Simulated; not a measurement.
# ZnS with a defect (Cd on a Zn site): a single-point run

The task is a single point on ZnS with a defect (Cd on a Zn site) that gives the gradients at the nuclei.

Computed with an electronic-structure code (Kohn-Sham DFT, with the functional, basis and potentials that each input names, unless a step's input says otherwise).

### Step 1. The starting structure

The structure is trigonal, space group P31m (No. 157). Conventional cell: a = 6.621 Å, b = 6.621 Å, c = 12.520 Å, α = 90.00°, β = 90.00°, γ = 120.00°. Cd (site symmetry 3m) is surrounded by 4 S at 2.34 to 2.35 Å. Zn (site symmetry 3) is surrounded by 4 S at 2.34 to 2.35 Å. Zn (site symmetry 3m) is surrounded by 4 S at 2.34 to 2.35 Å. Around Zn (site symmetry m) lie 4 S at 2.34 to 2.35 Å. S (site symmetry 3m) is surrounded by 3 Zn at 2.34 Å and 1 Cd at 2.35 Å. S (site symmetry 3) is surrounded by 4 Zn at 2.34 to 2.35 Å. Only part of the 12 independent sites is listed.

Coordinates:

```xyz
24
Lattice="5.7340 3.3106 0.0000 -5.7340 3.3106 0.0000 0.0000 0.0000 12.5200" Properties=species:S:1:pos:R:3 pbc="T T T"
Cd    0.0000    0.0000    0.0000
Zn   -1.9114    3.3106    0.0000
Zn    1.9114    3.3106    0.0000
Zn    0.0000    0.0000    6.2600
Zn   -1.9114    3.3106    6.2600
Zn    1.9114    3.3106    6.2600
Zn    0.0000    2.2070    3.1300
Zn    3.8227    2.2070    3.1300
Zn   -3.8227    2.2070    3.1300
Zn   -3.8227    4.4141    9.3900
Zn    0.0000    4.4141    9.3900
Zn   -1.9113    1.1035    9.3900
S     0.0000    0.0000    2.3475
S    -1.9114    3.3106    2.3475
S     1.9114    3.3106    2.3475
S     0.0000    0.0000    8.6075
S    -1.9114    3.3106    8.6075
S     1.9114    3.3106    8.6075
S     0.0000    2.2070    5.4775
S     3.8227    2.2070    5.4775
S    -3.8227    2.2070    5.4775
S    -3.8227    4.4141   11.7375
S     0.0000    4.4141   11.7375
S    -1.9113    1.1035   11.7375
```

### Step 2. The run

File input.yaml:

```yaml
crystal:
  lattice:
    - [5.73405, 3.310555311, 0.0]
    - [-5.73405, 3.310555311, 0.0]
    - [0.0, 0.0, 12.52]
  atoms:
    - { symbol: Cd, position: [0.0, 0.0, 0.0] }
    - { symbol: Zn, position: [0.3333333333, 0.6666666667, 0.0] }
    - { symbol: Zn, position: [0.6666666667, 0.3333333333, 0.0] }
    - { symbol: Zn, position: [0.0, 0.0, 0.5] }
    - { symbol: Zn, position: [0.3333333333, 0.6666666667, 0.5] }
    - { symbol: Zn, position: [0.6666666667, 0.3333333333, 0.5] }
    - { symbol: Zn, position: [0.3333333333, 0.3333333334, 0.25] }
    - { symbol: Zn, position: [0.6666666667, 0.0, 0.25] }
    - { symbol: Zn, position: [0.0, 0.6666666667, 0.25] }
    - { symbol: Zn, position: [0.3333333333, 1.0, 0.75] }
    - { symbol: Zn, position: [0.6666666667, 0.6666666666, 0.75] }
    - { symbol: Zn, position: [0.0, 0.3333333333, 0.75] }
    - { symbol: S, position: [0.0, 0.0, 0.1875] }
    - { symbol: S, position: [0.3333333333, 0.6666666667, 0.1875] }
    - { symbol: S, position: [0.6666666667, 0.3333333333, 0.1875] }
    - { symbol: S, position: [0.0, 0.0, 0.6875] }
    - { symbol: S, position: [0.3333333333, 0.6666666667, 0.6875] }
    - { symbol: S, position: [0.6666666667, 0.3333333333, 0.6875] }
    - { symbol: S, position: [0.3333333333, 0.3333333334, 0.4375] }
    - { symbol: S, position: [0.6666666667, 0.0, 0.4375] }
    - { symbol: S, position: [0.0, 0.6666666667, 0.4375] }
    - { symbol: S, position: [0.3333333333, 1.0, 0.9375] }
    - { symbol: S, position: [0.6666666667, 0.6666666666, 0.9375] }
    - { symbol: S, position: [0.0, 0.3333333333, 0.9375] }
kpoints:
  mp_grid: { grid: [3, 3, 2] }
scf:
  occupations: { method: fermi_dirac, width: 0.01 }
  n_extra_bands: 1
hamiltonian:
  xc: pbe
  pseudopotentials: { kind: nc, accuracy: standard }
output:
  forces: true
  stress: true
  populations: true
  efg:
    quadrupole_moments_barn: { Zn: 0.122, S: -0.0694 }
    contact_densities: true
```

Started as:

```sh
dft run input.yaml --threads 1 --pin off --max-ram 3072MiB --backend cpu --events-out ev --progress --plain --runs-dir out
```

Standard output:

```text
Error: output.efg without hamiltonian.pseudopotentials.kind: paw|paw_fr|all_electron or hamiltonian.pseudopotentials.kind: all_electron — the all-electron EFG reconstruction needs the PAW one-centre densities; drop the efg request, or set kind: paw (paw_fr under spin-orbit coupling) (under a functional that reads the kinetic-energy density, kind: paw is refused in some combinations and carries risks of its own in the rest: see hamiltonian.xc for the refusals and hamiltonian.pseudopotentials.kind for the risks, both in the input reference; kind: paw is refused beside gw.static_remainder)
```

Wall time 0.03 s (1 thread of Intel Xeon 6975P-C (Granite Rapids), shared host); peak memory 0.04 GiB.

### Step 3. What went wrong

The program refused the input before any cycle. The line that matters: «output.efg without hamiltonian.pseudopotentials.kind: paw|paw_fr|all_electron or hamiltonian.pseudopotentials.kind: all_electron — the all-electron EFG reconstruction needs the PAW one-centre densities; drop the efg request ...»

The program refuses this combination of settings.

Remedy: choose a set-up that the feature supports.

### Step 4. Results

```
quantity                            value
  ending                          refused
   cause  not implemented for this set-up
```

In words: Nothing from this run should be quoted.
